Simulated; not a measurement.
**Mo2+ (doublet): wave-function methods side by side, def2-SVP**

How much of the correlation energy of Mo2+ (doublet) does each wave-function method recover here?

The runs use an electronic-structure code, Gaussian basis; def2-SVP, core rule «outside noble gas», up to 8 orbitals frozen.

Plan: UHF; CCSD(T) on ROHF; CCSD(T) on UHF; CISD as a restricted active space (open shells left free, so some higher excitations enter); CCSDT(Q) on ROHF; CCSDT(Q) on UHF; CASSCF and MRCISD+Q, 9 electrons in 9 orbitals; CASSCF and NEVPT2, 9 electrons in 9 orbitals.

13 further runs of the same task are left out: 3 that didn't finish, 10 set aside as unsound or not needed. Runs told in other sessions of the task aren't counted.

**1. What is computed**

The geometry is a PBE0/def2-TZVP stationary point (not a proven minimum) of the parent state, kept for this charge and spin. No spin-orbit coupling is included. Elements past krypton take def2 core potentials.

2 atoms, charge 1, spin multiplicity 2.

Atoms are counted from 1 here; the program's logs count them from 0.

Bond lengths: Mo1–Mo2 1.887 Å.

In the tables R marks a restricted open-shell determinant and U an unrestricted one; 'frontier' is the active space of 9 electrons in 9 orbitals; energies count from the table's Hartree-Fock row.

**2. UHF**

Input file in.yaml:

```yaml
crystal:
  periodic: [false, false, false]
  atoms:
    - {symbol: Mo, position_ang: [0.000000, 0.000000, 0.000000]}
    - {symbol: Mo, position_ang: [0.000000, 0.000000, 1.887200]}
basis:
  gaussian: {orbitals: def2-SVP}
total_charge: 1
magnetization: {spin_polarized: true, initial_magnetization: 1}
hamiltonian: {xc: hf}
output: {orbitals: {seedname: orbitals}}
```

Started as:

```
> dft run in.yaml --threads 1 --pin off --events-out ev --progress --plain --max-ram 2393MiB
```

The program printed:

```text
Functional definition: HF
  name "HF"
  cite "Fock, Z. Phys. 61, 126 (1930) doi:10.1007/BF01340294"
  parent pbe
  exchange = exact_x
  correlation = 0
654 factors; integrals over basis functions are off by at most 9.8e-4 eV
mean field evaluation 1: about -3656.6274 eV, gradient 3.1e1 eV
mean field evaluation 2: about -3657.0812 eV, gradient 3.1e1 eV
mean field evaluation 4: about -3660.7376 eV, gradient 9.3e-1 eV
mean field evaluation 8: about -3660.7616 eV, gradient 6.5e-3 eV
mean field evaluation 16: about -3660.7616 eV, gradient 4.7e-4 eV
mean field evaluation 32: about -3664.3231 eV, gradient 2.3e0 eV
mean field evaluation 64: about -3618.3805 eV, gradient 1.3e2 eV
mean field evaluation 96: about -3616.5754 eV, gradient 1.2e2 eV
mean field evaluation 128: about -3664.2121 eV, gradient 4.3e-1 eV
mean field evaluation 160: about -3660.4619 eV, gradient 4.1e-1 eV
mean field evaluation 192: about -3664.1790 eV, gradient 1.6e-4 eV
mean field evaluation 224: about -3663.7375 eV, gradient 1.8e1 eV
mean field evaluation 256: about -3663.4903 eV, gradient 1.9e0 eV
mean field evaluation 288: about -3664.3255 eV, gradient 1.4e0 eV
mean field evaluation 320: about -3657.2499 eV, gradient 3.2e1 eV
mean field evaluation 352: about -3661.3152 eV, gradient 2.2e0 eV
mean field evaluation 384: about -3661.3617 eV, gradient 3.4e0 eV
mean field -3666.10318952 eV, -134.7268072409 hartree, gradient 2.3e-5 eV, S^2 3.624526; 12 other end points of the search recorded, 0 dependent functions left out
reference -3666.10318952 eV, -134.7268072409 hartree; 14, 13 occupied and 48, 49 virtual orbitals, 654 factors
Total energy: -3666.10318952 eV, -134.7268072409 hartree
```

Wall time 4.9 s (1 thread of Arm Neoverse V1, shared host).

From the report: ⟨S²⟩ of the determinant 3.625 (pure doublet: 0.75). The determinant of HF (⟨S²⟩ 3.62) is far from a pure spin state, so its energy mixes those of several spin states; that is harmless only where they are near-degenerate.

**3. CCSD(T) on ROHF**

Edit in.yaml of step 2 so:

```diff
@@ -8,4 +8,3 @@
 total_charge: 1
-magnetization: {spin_polarized: true, initial_magnetization: 1}
-hamiltonian: {xc: hf}
-output: {orbitals: {seedname: orbitals}}
+magnetization: {spin_polarized: false, initial_magnetization: 1}
+correlation: {method: ccsd_t, electrons: outside_noble_gas}
```

Same command.

The program printed, shortened:

```text
Functional definition: HF
  name "HF"
  cite "Fock, Z. Phys. 61, 126 (1930) doi:10.1007/BF01340294"
  parent pbe
[...]
654 factors; integrals over basis functions are off by at most 9.8e-4 eV
[...]
mean field -3662.63258986 eV, -134.5992650560 hartree, gradient 2.7e-6 eV, S^2 0.750000; 35 other end points of the search recorded, 0 dependent functions left out
[...]
determinant -3662.63258986 eV, -134.5992650560 hartree, with singles and doubles -3674.03560351 eV, -135.0183180784 hartree
determinant -3662.09425337 eV, -134.5794815547 hartree, with singles and doubles -3672.70125899 eV, -134.9692818216 hartree
determinant -3661.83506882 eV, -134.5699566982 hartree, with singles and doubles -3671.96800758 eV, -134.9423353294 hartree
determinant -3661.45136712 eV, -134.5558559207 hartree, with singles and doubles -3670.82894906 eV, -134.9004757008 hartree
[...]
determinant -3662.63258986 eV, -134.5992650560 hartree, with singles and doubles -3674.18902166 eV, -135.0239560911 hartree
determinant -3661.06245331 eV, -134.5415636020 hartree, with singles and doubles -3673.58093869 eV, -135.0016094542 hartree
[...]
unrestricted determinant -3666.10318952 eV, -134.7268072409 hartree, S^2 3.6245
8 core orbitals not correlated: weight in the atoms' cores, before any rotation towards them, 0.994 or more for the frozen orbitals, at most 0.005 for the correlated occupied ones
reference -3661.06245331 eV, -134.5415636020 hartree; 6, 5 occupied and 48, 49 virtual orbitals, 654 factors
second order -21.97863641 eV of doubles, -0.01174379 eV of singles
cycle   1  -12.51850807 eV  change   -2.3e-5 eV  update   2.6e-6
[...]
cycle   3  -12.51850202 eV  change   -9.0e-6 eV  update   1.5e-6
perturbative correction -1.20830626 eV, -0.0444044362 hartree
WARN: the results are in doubt because among natural orbitals full CI differs from the method by -0.334 eV
Total energy: -3674.78926159 eV, -135.0460145019 hartree
In doubt: among natural orbitals full CI differs from the method by -0.334 eV
```

Wall time 49 s (1 thread of Arm Neoverse V1, shared host).

From the report: correlation -13.7268 eV; T1 0.032; largest double amplitude 0.17. The program marks this result as in doubt; its last lines say why.

**4. CCSD(T) on UHF**

Edit in.yaml of step 3 so:

```diff
@@ -8,3 +8,3 @@
 total_charge: 1
-magnetization: {spin_polarized: false, initial_magnetization: 1}
+magnetization: {spin_polarized: true, initial_magnetization: 1}
 correlation: {method: ccsd_t, electrons: outside_noble_gas}
```

Launched as before.

The program printed, shortened:

```text
Functional definition: HF
  name "HF"
  cite "Fock, Z. Phys. 61, 126 (1930) doi:10.1007/BF01340294"
  parent pbe
[...]
654 factors; integrals over basis functions are off by at most 9.8e-4 eV
[...]
mean field -3666.10318952 eV, -134.7268072409 hartree, gradient 1.8e-6 eV, S^2 3.624526; 31 other end points of the search recorded, 0 dependent functions left out
determinant -3666.10318952 eV, -134.7268072409 hartree, with singles and doubles -3673.81276628 eV, -135.0101289611 hartree
determinant -3664.45169106 eV, -134.6661157919 hartree, with singles and doubles -3672.78116909 eV, -134.9722184637 hartree
determinant -3664.17898947 eV, -134.6560941932 hartree, with singles and doubles -3672.34187160 eV, -134.9560745787 hartree
determinant -3663.93597982 eV, -134.6471637532 hartree, with singles and doubles -3673.59318324 eV, -135.0020594332 hartree
[...]
determinant -3661.69442885 eV, -134.5647882746 hartree, with singles and doubles -3671.74703644 eV, -134.9342147898 hartree
determinant -3661.21128635 eV, -134.5470331152 hartree, with singles and doubles -3670.74307863 eV, -134.8973200207 hartree
determinant -3660.76163702 eV, -134.5305088072 hartree, with singles and doubles -3672.65675364 eV, -134.9676462803 hartree
8 core orbitals not correlated: weight in the atoms' cores, before any rotation towards them, 0.994 or more for the frozen orbitals, at most 0.006 for the correlated occupied ones
reference -3666.10318952 eV, -134.7268072409 hartree; 6, 5 occupied and 48, 49 virtual orbitals, 654 factors
second order -6.53445861 eV of doubles, -0.00000000 eV of singles
cycle   1  -7.98026995 eV  change    1.3e-6 eV  update   3.1e-6
perturbative correction -0.49032032 eV, -0.0180189395 hartree
WARN: the results are in doubt because among natural orbitals full CI differs from the method by -0.085 eV
Total energy: -3674.57377980 eV, -135.0380956919 hartree
In doubt: among natural orbitals full CI differs from the method by -0.085 eV
```

Run time: 99 s. Hardware: 1 thread of Arm Neoverse V1, shared host.

From the report: ⟨S²⟩ of the determinant 3.625 (pure doublet: 0.75); correlation -8.4706 eV; T1 0.154; largest double amplitude 0.15. The determinant of CCSD(T) (⟨S²⟩ 3.62) is far from a pure spin state, so its energy mixes those of several spin states; high orders of coupled cluster remove much of that, low ones don't. Mind the lines of doubt at the end of the log.

**5. CISD as a restricted active space (open shells left free, so some higher excitations enter)**

Input file in.yaml:

```yaml
crystal:
  periodic: [false, false, false]
  atoms:
    - {symbol: Mo, position_ang: [0.000000, 0.000000, 0.000000]}
    - {symbol: Mo, position_ang: [0.000000, 0.000000, 1.887200]}
basis:
  gaussian: {orbitals: def2-SVP}
total_charge: 1
magnetization: {spin_polarized: false, initial_magnetization: 1}
correlation: {active_space: {ras: {orbitals: [5, 1, 48], electrons: 11, max_holes: 2, max_particles: 2}, fixed_orbitals: true}}
```

Launched as before.

The program printed, shortened:

```text
Functional definition: HF
  name "HF"
  cite "Fock, Z. Phys. 61, 126 (1930) doi:10.1007/BF01340294"
  parent pbe
[...]
654 factors; integrals over basis functions are off by at most 9.8e-4 eV
[...]
mean field -3662.63258986 eV, -134.5992650560 hartree, gradient 2.7e-6 eV, S^2 0.750000; 24 other end points of the search recorded, 0 dependent functions left out
reference -3662.63258986 eV, -134.5992650560 hartree; 14, 13 occupied and 48, 49 virtual orbitals, 654 factors
state -3670.91577637 eV, -134.9036665454 hartree
Total energy: -3670.91577637 eV, -134.9036665454 hartree
```

Run time: 13 s. Hardware: 1 thread of Arm Neoverse V1, shared host.

From the report: 37,785 determinants.

**6. CCSDT(Q) on ROHF**

Edit in.yaml of step 5 so:

```diff
@@ -9,2 +9,2 @@
 magnetization: {spin_polarized: false, initial_magnetization: 1}
-correlation: {active_space: {ras: {orbitals: [5, 1, 48], electrons: 11, max_holes: 2, max_particles: 2}, fixed_orbitals: true}}
+correlation: {method: ccsdt_q, electrons: outside_noble_gas}
```

The command is unchanged.

The program printed, shortened:

```text
Functional definition: HF
  name "HF"
  cite "Fock, Z. Phys. 61, 126 (1930) doi:10.1007/BF01340294"
  parent pbe
[...]
1098 factors; integrals over basis functions are off by at most 7.5e-8 eV
[...]
mean field -3662.63269308 eV, -134.5992688489 hartree, gradient 2.0e-6 eV, S^2 0.750000; 25 other end points of the search recorded, 0 dependent functions left out
[...]
determinant -3662.63269308 eV, -134.5992688489 hartree, with singles and doubles -3674.03571498 eV, -135.0183221748 hartree
determinant -3662.09434005 eV, -134.5794847401 hartree, with singles and doubles -3672.70131970 eV, -134.9692840527 hartree
determinant -3661.29146548 eV, -134.5499796437 hartree, with singles and doubles -3669.54135484 eV, -134.8531574859 hartree
determinant -3661.27931031 eV, -134.5495329496 hartree, with singles and doubles -3672.66647441 eV, -134.9680035117 hartree
[...]
determinant -3662.63269308 eV, -134.5992688489 hartree, with singles and doubles -3674.18907174 eV, -135.0239579315 hartree
determinant -3661.06258264 eV, -134.5415683546 hartree, with singles and doubles -3673.58099443 eV, -135.0016115028 hartree
[...]
unrestricted determinant -3666.10325636 eV, -134.7268096972 hartree, S^2 3.6245
8 core orbitals not correlated: weight in the atoms' cores, before any rotation towards them, 0.994 or more for the frozen orbitals, at most 0.005 for the correlated occupied ones
reference -3661.06258264 eV, -134.5415683546 hartree; 6, 5 occupied and 48, 49 virtual orbitals, 1098 factors
second order -21.97852840 eV of doubles, -0.01174380 eV of singles
cycle   1  -12.51843490 eV  change   -2.3e-5 eV  update   1.0e-1
[...]
cycle  20  -13.51733360 eV  change    6.6e-7 eV  update   5.7e-7
perturbative correction -0.95505892 eV, -0.0350977679 hartree
WARN: these amplitudes may be one of several solutions (largest doubles amplitude 0.20, level shift 1.10 eV)
Total energy: -3675.53497515 eV, -135.0734189697 hartree
```

Run time: 2.8 min. Hardware: 1 thread of Arm Neoverse V1, shared host; peak memory 1.1 GiB.

From the report: correlation -14.4724 eV; T1 0.026; largest double amplitude 0.20. The report flags that the cluster equations may have other roots.

(Part 1 of 2 ends here.)
